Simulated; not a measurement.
# Hf3C2: what a guessed cell relaxes into, part 2 of 4

Aim: relax a trial structure of Hf3C2 and see where it ends.

DFT PBE, scalar-relativistic, plane waves, PAW.

## Step 3: Coarse relaxation

Input file input.yaml:

```yaml
crystal:
  lattice:
    - [2.28671325, 1.32023451, 4.84264864]
    - [-2.28671325, 1.32023451, 4.84264864]
    - [0.0, -2.64046902, 4.84264864]
  atoms:
    - { symbol: Hf, position: [0.59574401, 0.59574401, 0.59574401] }
    - { symbol: Hf, position: [0.40425599, 0.40425599, 0.40425599] }
    - { symbol: Hf, position: [0.0, 0.0, 0.0] }
    - { symbol: C, position: [0.200046, 0.200046, 0.200046] }
    - { symbol: C, position: [0.799954, 0.799954, 0.799954] }
basis:
  ecutwfc: 420
kpoints:
  mp_grid: { grid: [6, 6, 6] }
hamiltonian:
  xc: pbe
scf:
  occupations: { method: gaussian, width: 0.1 }
  lower_state_search: "off"
output:
  forces: true
  stress: true
  eigenvalues: true
relax:
  adjacent_minimum: "off"
  f_tol: 0.04
  max_steps: 70
  cell: { stress_tol: 0.4 }
```

Run with:

```
dft run input.yaml --threads 1 --pin off --max-ram 2560MiB --backend cpu --events-out ev --progress --plain --runs-dir out
```

What it wrote:

```text
Warning: RAYON_NUM_THREADS=1 ignored (pool sized by the plan → 1); use --threads N
Engine: dft, x86_64-unknown-linux-gnu
Pseudopotentials: kind: paw
Pseudopotential: Hf, paw, valence charge 26, recommended cutoff 420 eV (normal), Hf.paw
Pseudopotential: C, paw, valence charge 4, recommended cutoff 420 eV (normal), C.paw
Functional definition: PBE
  parameter kappa = 0.804
  parameter beta = 0.06672455060314922
  exchange = pbe_x(kappa = kappa, mu = beta*pi^2/3)
  correlation = pbe_c(beta = beta)
Crystal: 5 atoms, lattice volume = 87.720 Å³
Basis set: ecut = 420 eV, 1721 PW (Γ), exchange–correlation on 80×80×80 points (8 copies of the dense FFT grid, shifted against one another)
Bands: 52, of which v1, the nominal top of the filled ones, is band 43 counted from 1 (42 counted from 0)
Symmetry: 12 space group operations
Space group: R-3m (ITA 166), of the structure as read, at distance tolerance 4.4e-5 Å
k-points: 32 of 216
Non-local potential: Hf, projectors of the file, l = 0: 3, l = 1: 2, l = 2: 2, l = 3: 3
Non-local potential: C, projectors of the file, l = 0: 2, l = 1: 2, l = 2: 1
PAW form: soft (Blöchl's): semilocal exchange-correlation on the pseudo side does not see the compensation charge
PAW one-centre angular grid: Hf, 590 points (default); XC on 64 Gauss nodes
PAW one-centre angular grid: C, 110 points (default); XC on 64 Gauss nodes
Initial density: superposition of atomic densities (neutral atoms: chi_scale 0, normalization atom), corrected by the library's trained network
Initial wavefunctions: pseudopotential atomic-orbital guess
Functional: x = pbe(κ = 0.804, μ = 0.2195149727645171), c = pbe(β = 0.06672455060314922)
SCF iter   1: F=—  HF=-47656.562534 eV  |F-HF|=—  |Δ(HF+E_count)|=         —  Δρ=9.44e-3  dr2=1.67e-1  ethr=1.77e-3  ⟨swp⟩=4.5  Hψ=4789  notcnv=0
preconditioner: auto → Kerker (q_TF=auto, 2.719 Å⁻¹)  [metal: Δε(μ)=0.009 eV  Ē_g=16.076 eV  σ=0.100 eV  W_gap=0.05  n_scr=28 (ndim 8)  ℏωp=35.5 eV  f_vac=0.000  D(μ)=6.77/eV (n_scr^D=70)]
SCF iter   2: F=—  HF=-47656.545485 eV  |F-HF|=—  |Δ(HF+E_count)|=   1.70e-2  Δρ=4.40e-3  dr2=3.39e-2  ethr=1.94e-4  ⟨swp⟩=1.1  Hψ=1922  notcnv=0
SCF iter   3: F=—  HF=-47656.542688 eV  |F-HF|=—  |Δ(HF+E_count)|=   2.80e-3  Δρ=1.17e-3  dr2=1.41e-3  ethr=3.95e-5  ⟨swp⟩=2.0  Hψ=2126  notcnv=0
SCF iter   4: F=—  HF=-47656.541865 eV  |F-HF|=—  |Δ(HF+E_count)|=   8.22e-4  Δρ=8.03e-4  dr2=3.57e-4  ethr=1.64e-6  ⟨swp⟩=2.1  Hψ=2918  notcnv=0
SCF iter   5: F=—  HF=-47656.541965 eV  |F-HF|=—  |Δ(HF+E_count)|=   9.92e-5  Δρ=1.65e-4  dr2=1.63e-5  ethr=4.15e-7  ⟨swp⟩=2.1  Hψ=2939  notcnv=0
SCF iter   6: F=—  HF=-47656.541955 eV  |F-HF|=—  |Δ(HF+E_count)|=   9.85e-6  Δρ=9.72e-5  dr2=5.62e-6  ethr=1.90e-8  ⟨swp⟩=3.3  Hψ=3522  notcnv=0
SCF iter   7: F=—  HF=-47656.541949 eV  |F-HF|=—  |Δ(HF+E_count)|=   5.39e-6  Δρ=3.13e-5  dr2=5.66e-7  ethr=6.54e-9  ⟨swp⟩=2.1  Hψ=3009  notcnv=0
SCF iter   8: F=—  HF=-47656.541950 eV  |F-HF|=—  |Δ(HF+E_count)|=   2.50e-7  Δρ=8.10e-6  dr2=5.15e-8  ethr=1.16e-10  ⟨swp⟩=10.0  Hψ=7857  notcnv=0
SCF iter   9: F=-47656.541950 eV  HF=-47656.541950 eV  |F-HF|=1.32e-9  |Δ(HF+E_count)|=   5.45e-8  Δρ=1.90e-6  dr2=4.14e-9  ethr=5.99e-11  ⟨swp⟩=5.2  Hψ=5872  notcnv=0
SCF 1 converged in 9 iterations: F = -47656.541950 eV  dr2 = 4.14e-9
relax step   1: F+E_penalty+E_count = -47656.54194957 eV  Δ(F+E_penalty+E_count) = +0.000e0 eV  max|allowed force component| = 1.253e0 eV/Å  Δτ_max = 0.0000 Å  P = -11.340 GPa  Ω = 87.720 Å³  (9 SCF iters, dr2 threshold 1.00e-7 eV, accepted)
Crystal: 5 atoms, lattice volume = 81.687 Å³
Basis set: ecut = 420 eV, 1599 PW (Γ), exchange–correlation on 80×80×80 points (8 copies of the dense FFT grid, shifted against one another)
Initial density: handed on by an earlier stage of this run
Initial wavefunctions: those handed on with the density
iter 1 solved again at ethr=1.57e-4 eV; its pass at ethr=3.10e-3 eV (dr2=1.35e-1 eV) is discarded
SCF iter   1: F=—  HF=-47657.601940 eV  |F-HF|=—  |Δ(HF+E_count)|=         —  Δρ=1.12e-2  dr2=1.36e-1  ethr=1.57e-4  ⟨swp⟩=2.0  Hψ=8581  notcnv=0
preconditioner: auto → Kerker (q_TF=auto, 2.752 Å⁻¹)  [metal: Δε(μ)=0.019 eV  Ē_g=16.193 eV  σ=0.100 eV  W_gap=0.10  n_scr=22 (ndim 8)  ℏωp=36.7 eV  f_vac=0.000  D(μ)=3.63/eV (n_scr^D=34)]
SCF iter   2: F=—  HF=-47657.582304 eV  |F-HF|=—  |Δ(HF+E_count)|=   1.96e-2  Δρ=6.14e-3  dr2=4.92e-2  ethr=1.57e-4  ⟨swp⟩=1.2  Hψ=1670  notcnv=0
SCF iter   3: F=—  HF=-47657.576590 eV  |F-HF|=—  |Δ(HF+E_count)|=   5.71e-3  Δρ=2.10e-3  dr2=6.68e-3  ethr=5.73e-5  ⟨swp⟩=2.0  Hψ=2731  notcnv=0
SCF iter   4: F=—  HF=-47657.570757 eV  |F-HF|=—  |Δ(HF+E_count)|=   5.83e-3  Δρ=1.09e-3  dr2=2.07e-3  ethr=7.77e-6  ⟨swp⟩=2.0  Hψ=3046  notcnv=0
SCF iter   5: F=—  HF=-47657.570329 eV  |F-HF|=—  |Δ(HF+E_count)|=   4.29e-4  Δρ=2.89e-4  dr2=9.05e-5  ethr=2.40e-6  ⟨swp⟩=2.7  Hψ=2927  notcnv=0
SCF iter   6: F=—  HF=-47657.570299 eV  |F-HF|=—  |Δ(HF+E_count)|=   2.94e-5  Δρ=1.42e-4  dr2=1.94e-5  ethr=1.05e-7  ⟨swp⟩=2.0  Hψ=3048  notcnv=0
SCF iter   7: F=—  HF=-47657.570294 eV  |F-HF|=—  |Δ(HF+E_count)|=   5.33e-6  Δρ=8.72e-5  dr2=8.25e-6  ethr=2.26e-8  ⟨swp⟩=3.0  Hψ=3219  notcnv=0
SCF iter   8: F=—  HF=-47657.570289 eV  |F-HF|=—  |Δ(HF+E_count)|=   5.07e-6  Δρ=3.27e-5  dr2=9.20e-7  ethr=9.60e-9  ⟨swp⟩=2.0  Hψ=2993  notcnv=0
SCF iter   9: F=-47657.570288 eV  HF=-47657.570289 eV  |F-HF|=2.20e-7  |Δ(HF+E_count)|=   5.41e-7  Δρ=1.32e-5  dr2=2.50e-7  ethr=5.81e-10  ⟨swp⟩=6.5  Hψ=7822  notcnv=0
SCF 2 converged in 9 iterations: F = -47657.570288 eV  dr2 = 2.50e-7
relax step   2: F+E_penalty+E_count = -47657.57028829 eV  Δ(F+E_penalty+E_count) = -1.028e0 eV  max|allowed force component| = 1.620e0 eV/Å  Δτ_max = 0.1041 Å  P = -7.569 GPa  Ω = 81.687 Å³  energy of the carried Pulay correction = +5.571e-3 eV  (9 SCF iters, dr2 threshold 5.00e-7 eV, accepted)
Crystal: 5 atoms, lattice volume = 78.022 Å³
Basis set: ecut = 420 eV, 1557 PW (Γ), exchange–correlation on 80×80×80 points (8 copies of the dense FFT grid, shifted against one another)
iter 1 solved again at ethr=2.17e-4 eV; its pass at ethr=3.10e-3 eV (dr2=1.87e-1 eV) is discarded
SCF iter   1: F=—  HF=-47658.618289 eV  |F-HF|=—  |Δ(HF+E_count)|=         —  Δρ=1.44e-2  dr2=1.89e-1  ethr=2.17e-4  ⟨swp⟩=2.0  Hψ=10020  notcnv=0
preconditioner: auto → Kerker (q_TF=auto, 2.773 Å⁻¹)  [metal: Δε(μ)=0.038 eV  Ē_g=16.352 eV  σ=0.100 eV  W_gap=0.21  n_scr=26 (ndim 8)  ℏωp=37.6 eV  f_vac=0.000  D(μ)=3.78/eV (n_scr^D=34)]
SCF iter   2: F=—  HF=-47658.586371 eV  |F-HF|=—  |Δ(HF+E_count)|=   3.19e-2  Δρ=6.42e-3  dr2=2.73e-2  ethr=2.17e-4  ⟨swp⟩=2.1  Hψ=2218  notcnv=0
SCF iter   3: F=—  HF=-47658.581659 eV  |F-HF|=—  |Δ(HF+E_count)|=   4.71e-3  Δρ=3.01e-3  dr2=8.53e-3  ethr=3.18e-5  ⟨swp⟩=2.9  Hψ=3130  notcnv=0
SCF iter   4: F=—  HF=-47658.580584 eV  |F-HF|=—  |Δ(HF+E_count)|=   1.07e-3  Δρ=1.01e-3  dr2=1.24e-3  ethr=9.92e-6  ⟨swp⟩=2.0  Hψ=2999  notcnv=0
SCF iter   5: F=—  HF=-47658.579763 eV  |F-HF|=—  |Δ(HF+E_count)|=   8.20e-4  Δρ=4.02e-4  dr2=1.30e-4  ethr=1.45e-6  ⟨swp⟩=3.0  Hψ=3209  notcnv=0
SCF iter   6: F=—  HF=-47658.579725 eV  |F-HF|=—  |Δ(HF+E_count)|=   3.79e-5  Δρ=1.83e-4  dr2=2.72e-5  ethr=1.51e-7  ⟨swp⟩=2.0  Hψ=3040  notcnv=0
SCF iter   7: F=—  HF=-47658.579728 eV  |F-HF|=—  |Δ(HF+E_count)|=   2.30e-6  Δρ=6.57e-5  dr2=5.27e-6  ethr=3.17e-8  ⟨swp⟩=2.0  Hψ=3015  notcnv=0
SCF iter   8: F=—  HF=-47658.579723 eV  |F-HF|=—  |Δ(HF+E_count)|=   4.75e-6  Δρ=3.37e-5  dr2=7.65e-7  ethr=6.13e-9  ⟨swp⟩=3.3  Hψ=3856  notcnv=0
SCF iter   9: F=-47658.579723 eV  HF=-47658.579723 eV  |F-HF|=2.24e-8  |Δ(HF+E_count)|=   4.11e-8  Δρ=9.56e-6  dr2=6.30e-8  ethr=5.81e-10  ⟨swp⟩=8.0  Hψ=8844  notcnv=0
SCF 3 converged in 9 iterations: F = -47658.579723 eV  dr2 = 6.30e-8
relax step   3: F+E_penalty+E_count = -47658.57972291 eV  Δ(F+E_penalty+E_count) = -1.009e0 eV  max|allowed force component| = 1.369e0 eV/Å  Δτ_max = 0.1183 Å  P = -3.502 GPa  Ω = 78.022 Å³  energy of the carried Pulay correction = +9.154e-3 eV  (9 SCF iters, dr2 threshold 5.00e-7 eV, accepted)
[... from here on, the SCF cycles and remarks between the steps are left out ...]
relax step   4: F+E_penalty+E_count = -47659.26505595 eV  Δ(F+E_penalty+E_count) = -6.853e-1 eV  max|allowed force component| = 2.019e-1 eV/Å  Δτ_max = 0.0954 Å  P = +3.363 GPa  Ω = 75.984 Å³  energy of the carried Pulay correction = +1.122e-2 eV  (9 SCF iters, dr2 threshold 5.00e-7 eV, accepted)
relax step   5: F+E_penalty+E_count = -47659.63277775 eV  Δ(F+E_penalty+E_count) = -3.677e-1 eV  max|allowed force component| = 5.849e-1 eV/Å  Δτ_max = 0.1358 Å  P = +4.870 GPa  Ω = 76.224 Å³  energy of the carried Pulay correction = +1.097e-2 eV  (9 SCF iters, dr2 threshold 5.00e-7 eV, accepted)
relax step   6: F+E_penalty+E_count = -47659.77268902 eV  Δ(F+E_penalty+E_count) = -1.399e-1 eV  max|allowed force component| = 1.023e0 eV/Å  Δτ_max = 0.1975 Å  P = +7.575 GPa  Ω = 78.797 Å³  energy of the carried Pulay correction = +8.383e-3 eV  (9 SCF iters, dr2 threshold 5.00e-7 eV, accepted)
relax step   7: F+E_penalty+E_count = -47659.95852845 eV  Δ(F+E_penalty+E_count) = -1.858e-1 eV  max|allowed force component| = 1.016e0 eV/Å  Δτ_max = 0.0877 Å  P = -3.713 GPa  Ω = 87.785 Å³  energy of the carried Pulay correction = -5.798e-5 eV  (9 SCF iters, dr2 threshold 5.00e-7 eV, accepted)
relax step   8: F+E_penalty+E_count = -47659.96732682 eV  Δ(F+E_penalty+E_count) = -8.798e-3 eV  max|allowed force component| = 1.431e0 eV/Å  Δτ_max = 0.1266 Å  P = +3.017 GPa  Ω = 85.753 Å³  energy of the carried Pulay correction = +1.773e-3 eV  (9 SCF iters, dr2 threshold 5.00e-7 eV, accepted)
relax step   9: F+E_penalty+E_count = -47660.02568962 eV  Δ(F+E_penalty+E_count) = -5.836e-2 eV  max|allowed force component| = 4.267e-1 eV/Å  Δτ_max = 0.0586 Å  P = -0.229 GPa  Ω = 85.506 Å³  energy of the carried Pulay correction = +1.999e-3 eV  (9 SCF iters, dr2 threshold 5.00e-7 eV, accepted)
relax step  10: F+E_penalty+E_count = -47660.04022839 eV  Δ(F+E_penalty+E_count) = -1.454e-2 eV  max|allowed force component| = 1.640e-2 eV/Å  Δτ_max = 0.0276 Å  P = +0.013 GPa  Ω = 85.976 Å³  energy of the carried Pulay correction = +1.571e-3 eV  (7 SCF iters, dr2 threshold 5.00e-7 eV, accepted)
relax step  11: F+E_penalty+E_count = -47660.06004592 eV  Δ(F+E_penalty+E_count) = -1.982e-2 eV  max|allowed force component| = 1.292e-2 eV/Å  Δτ_max = 0.0000 Å  P = +0.263 GPa  Ω = 85.976 Å³  stress off target by 4.06e-1 GPa  SCF on the basis re-selected at this cell (its energy is not comparable with the rows above)  (8 SCF iters)
relax step  12: F+E_penalty+E_count = -47660.06036030 eV  Δ(F+E_penalty+E_count) = -3.144e-4 eV  max|allowed force component| = 1.997e-3 eV/Å  Δτ_max = 0.0052 Å  P = +0.037 GPa  Ω = 86.395 Å³  energy of the carried Pulay correction = -3.480e-4 eV  (6 SCF iters, dr2 threshold 4.12e-7 eV, accepted)
iter 1 solved again at ethr=3.49e-8 eV; its pass at ethr=3.10e-3 eV (dr2=3.00e-5 eV) is discarded
SCF iter   1: F=—  HF=-47660.060707 eV  |F-HF|=—  |Δ(HF+E_count)|=         —  Δρ=1.61e-5  dr2=1.11e-7  ethr=3.49e-8  ⟨swp⟩=4.0  Hψ=10440  notcnv=0
preconditioner: auto → Kerker (q_TF=auto, 2.726 Å⁻¹)  [metal: Δε(μ)=0.008 eV  Ē_g=16.194 eV  σ=0.100 eV  W_gap=0.05  n_scr=26 (ndim 8)  ℏωp=35.7 eV  f_vac=0.000  D(μ)=4.87/eV (n_scr^D=56)]
SCF iter   2: F=—  HF=-47660.060701 eV  |F-HF|=—  |Δ(HF+E_count)|=   5.80e-6  Δρ=1.01e-5  dr2=4.92e-8  ethr=1.29e-10  ⟨swp⟩=3.1  Hψ=3504  notcnv=0
SCF iter   3: F=—  HF=-47660.060701 eV  |F-HF|=—  |Δ(HF+E_count)|=   1.94e-8  Δρ=6.17e-6  dr2=2.21e-8  ethr=5.72e-11  ⟨swp⟩=2.0  Hψ=2340  notcnv=0
SCF iter   4: F=-47660.060701 eV  HF=-47660.060701 eV  |F-HF|=1.31e-10  |Δ(HF+E_count)|=   1.31e-8  Δρ=1.24e-6  dr2=1.38e-9  ethr=3.72e-12  ⟨swp⟩=5.5  Hψ=8122  notcnv=0
SCF 13 converged in 4 iterations: F = -47660.060701 eV  dr2 = 1.38e-9
relax step  13: F+E_penalty+E_count = -47660.06070075 eV  Δ(F+E_penalty+E_count) = -3.404e-4 eV  max|allowed force component| = 2.291e-3 eV/Å  Δτ_max = 0.0000 Å  P = +0.042 GPa  Ω = 86.395 Å³  stress off target by 4.85e-2 GPa  SCF on the basis re-selected at this cell (its energy is not comparable with the rows above)  (4 SCF iters)
basis re-selected at this cell: Δ(F+E_penalty+E_count) = -3.404e-4 eV, ΔP = +0.005 GPa vs the last step (what re-selecting the basis moved, of the pressure what is left beyond the Pulay correction that the steps carried, after the strain that the cell walked since its last selection, with what the two solves' SCF thresholds leave and, on support functions, any second-order correction that the steps lacked; it is no measure of the basis error at this ecutwfc). This SCF's stress stands 4.85e-2 GPa from its target on what of the cell is left free (relax.cell.stress_tol is 4.00e-1 GPa) and its largest allowed force component is 2.29e-3 eV/Å (relax.f_tol is 4.00e-2 eV/Å): within both
SCF converged after 4 iterations
Free energy (F): -47660.060701 eV
Harris-Foulkes:  -47660.060701 eV  (|F-HF|=1.31e-10)
Internal energy: -47660.036359 eV  (E = F + TS)
E sigma→0 (E₀):  -47660.048530 eV
Entropy (-TS):   -0.024341 eV (-4.868 meV/atom)
Fermi energy:    16.403981 eV
--- Per-component energies (eV) ---
  E_band       = -54.915618
  E_kinetic    = 1443.445719
  E_local      = -17407.600248  (includes V_loc(G=0)·N_el)
  E_nonlocal   = -3676.025181
  E_hartree    = 8125.529680
  E_xc         = -994.911290
  E_vxc        = -915.606119  (∫ρ·V_xc dr)
  E_paw        = -20982.034467  (= ΣΔE_a)
  E_vpaw       = 4249.808302  (= ΣTr[D̂ρ^β])
  E_aug_tail   = 0.000004  (compensation charges beyond the density's cutoff)
  E_ewald      = -14168.440576
  E_smearing   = -0.024341  (= −TS)
  E_closure    = 0.000000  (closes the sum)
  Σ components = -47660.060701   (vs F -47660.060701, Δ=0.00e0)
--- Forces (eV/Å), atoms counted from 1 ---
  atom   1  Hf     0.00000000    -0.00000000     0.00229108
  atom   2  Hf     0.00000000     0.00000000    -0.00229108
  atom   3  Hf    -0.00000000     0.00000000     0.00000000
  atom   4  C     -0.00000000     0.00000000     0.00157385
  atom   5  C      0.00000000     0.00000000    -0.00157385
  max |Σ_I F_I| component: 6.48e-17 eV/Å
--- Stress (GPa, compression-positive) ---
        0.048544      -0.000000       0.000000
       -0.000000       0.048544      -0.000000
        0.000000       0.000000       0.029680
  P = ⅓ Tr σ = 0.0423 GPa (0.423 kbar)
--- Band table (eV; the first three rows and the last of 32) ---
  k-point 0: bands = ["-45.2182", "-45.0660", "-45.0092", "-14.2110", "-14.2110", "-14.0865", "-13.9517", "-13.9517", "-13.8023", "-13.5959", "-13.4492", "-13.4492", "4.7592", "4.7633", "4.8078", "4.8078", "4.8619", "4.8619", "4.8629", "4.8898", "4.9154", "4.9336", "4.9469", "4.9469", "4.9585", "4.9585", "4.9616", "4.9685", "4.9795", "4.9795", "4.9936", "5.0101", "5.0101", "5.8322", "8.6355", "13.0756", "13.1263", "13.1263", "14.1096", "14.3956", "14.3956", "15.2158", "17.2623", "17.2623", "17.3662", "17.3662", "18.8530", "19.1836", "19.1836", "20.9955", "20.9955", "21.4561"]
  k-point 1: bands = ["-45.2142", "-45.0672", "-45.0122", "-14.2694", "-14.2414", "-14.0911", "-13.8782", "-13.8748", "-13.7665", "-13.6009", "-13.5234", "-13.4659", "4.7621", "4.7659", "4.8073", "4.8078", "4.8589", "4.8621", "4.8630", "4.9037", "4.9186", "4.9314", "4.9451", "4.9489", "4.9558", "4.9601", "4.9616", "4.9651", "4.9776", "4.9783", "4.9903", "5.0096", "5.0107", "6.0195", "8.4453", "12.8979", "12.9017", "13.3767", "13.9369", "14.7468", "15.1632", "15.1831", "16.2495", "16.7219", "17.4371", "17.8904", "18.7983", "19.2313", "19.4148", "20.7671", "20.8612", "20.9259"]
  k-point 2: bands = ["-45.2057", "-45.0694", "-45.0186", "-14.3463", "-14.2352", "-14.0765", "-13.8277", "-13.7453", "-13.7448", "-13.6448", "-13.5810", "-13.5151", "4.7682", "4.7712", "4.8065", "4.8076", "4.8562", "4.8626", "4.8637", "4.9191", "4.9278", "4.9307", "4.9403", "4.9481", "4.9559", "4.9597", "4.9601", "4.9635", "4.9729", "4.9757", "4.9851", "5.0065", "5.0120", "6.5106", "7.9676", "12.6234", "12.9563", "13.6293", "13.8648", "14.9747", "15.2327", "15.3518", "16.3915", "16.5081", "17.0005", "17.7576", "18.6196", "19.7682", "19.8714", "20.0827", "20.5056", "20.7049"]
  k-point 31: bands = ["-45.2148", "-45.0415", "-45.0372", "-14.1959", "-14.1959", "-14.1186", "-14.0063", "-14.0063", "-13.7719", "-13.6151", "-13.4116", "-13.4116", "4.7587", "4.7637", "4.8079", "4.8079", "4.8598", "4.8598", "4.8655", "4.9130", "4.9346", "4.9540", "4.9540", "4.9560", "4.9560", "4.9570", "4.9606", "4.9668", "4.9733", "4.9800", "4.9800", "5.0025", "5.0025", "7.0831", "8.1239", "11.6705", "13.6469", "13.6469", "13.7383", "14.9469", "14.9469", "15.1944", "16.1205", "16.1205", "18.6688", "18.6688", "18.9708", "18.9708", "19.1465", "19.9103", "19.9103", "20.8258"]
--- Relaxed structure (11 steps of the walk, 11 accepted, 2 SCFs on fresh bases) ---
  F+E_penalty+E_count = -47660.06070075 eV   max|allowed force component| = 2.291e-3 eV/Å   (the final SCF, on the basis selected at the relaxed cell)
  cell:  # Å, volume = 86.3950 Å³
    - [2.53669653332034, 1.4645624263648884, 3.8757961469999467]
    - [-2.53669653332034, 1.4645624263648884, 3.8757961469999467]
    - [-4.008560452461234e-34, -2.9291248527297773, 3.8757961469999467]
  atoms:
    - { symbol: Hf, position: [0.6247040582644785, 0.6247040582644785, 0.6247040582644785] }
    - { symbol: Hf, position: [0.3752959417355214, 0.3752959417355214, 0.37529594173552144] }
    - { symbol: Hf, position: [1.0985349248179606e-18, 1.0985349248179604e-18, 1.09853492481796e-18] }
    - { symbol: C, position: [0.20041987269686348, 0.20041987269686348, 0.2004198726968635] }
    - { symbol: C, position: [0.7995801273031364, 0.7995801273031364, 0.7995801273031365] }
```

Run time: 2.5 min. Hardware: 1 thread of Intel Xeon at 2.70GHz, shared host; peak memory 0.48 GiB.

Relaxation path:

```
step  energy from step 1 (eV/cell)  largest force component (eV/Å)  pressure (GPa)  volume (Å³)
   1                        0.0000                          1.2528          -11.34        87.72
   2                       -1.0283                          1.6196           -7.57        81.69
   3                       -2.0378                          1.3694           -3.50        78.02
   4                       -2.7231                          0.2019            3.36        75.98
   5                       -3.0908                          0.5849            4.87        76.22
   6                       -3.2307                          1.0230            7.58        78.80
   7                       -3.4166                          1.0158           -3.71        87.78
   8                       -3.4254                          1.4315            3.02        85.75
   9                       -3.4837                          0.4267           -0.23        85.51
  10                       -3.4983                          0.0164            0.01        85.98
  11                       -3.5181                          0.0129            0.26        85.98
  12                       -3.5184                          0.0020            0.04        86.40
  13                       -3.5188                          0.0023            0.04        86.40
```

Step 1 is the start. Steps 11, 13 each repeat the geometry before them on a plane-wave basis chosen anew, so the energy can jump there without any move.

Lengths and angles in the start's conventional setting:

|  | before | after | change |
| --- | --- | --- | --- |
| a (Å) | 4.573 | 5.073 | +10.9 % |
| b (Å) | 4.573 | 5.073 | +10.9 % |
| c (Å) | 14.528 | 11.627 | -20.0 % |
| volume (Å³/atom) | 17.54 | 17.28 | -1.5 % |
| shortest distance (Å) | 2.782 | 2.033 | -26.9 % |
| space group (0.01 Å) | R-3m | R-3m | same |

Forces and stress were held to the start's 12 operations: a distortion of lower symmetry was not tested.

(Continued in part 3 of 4.)
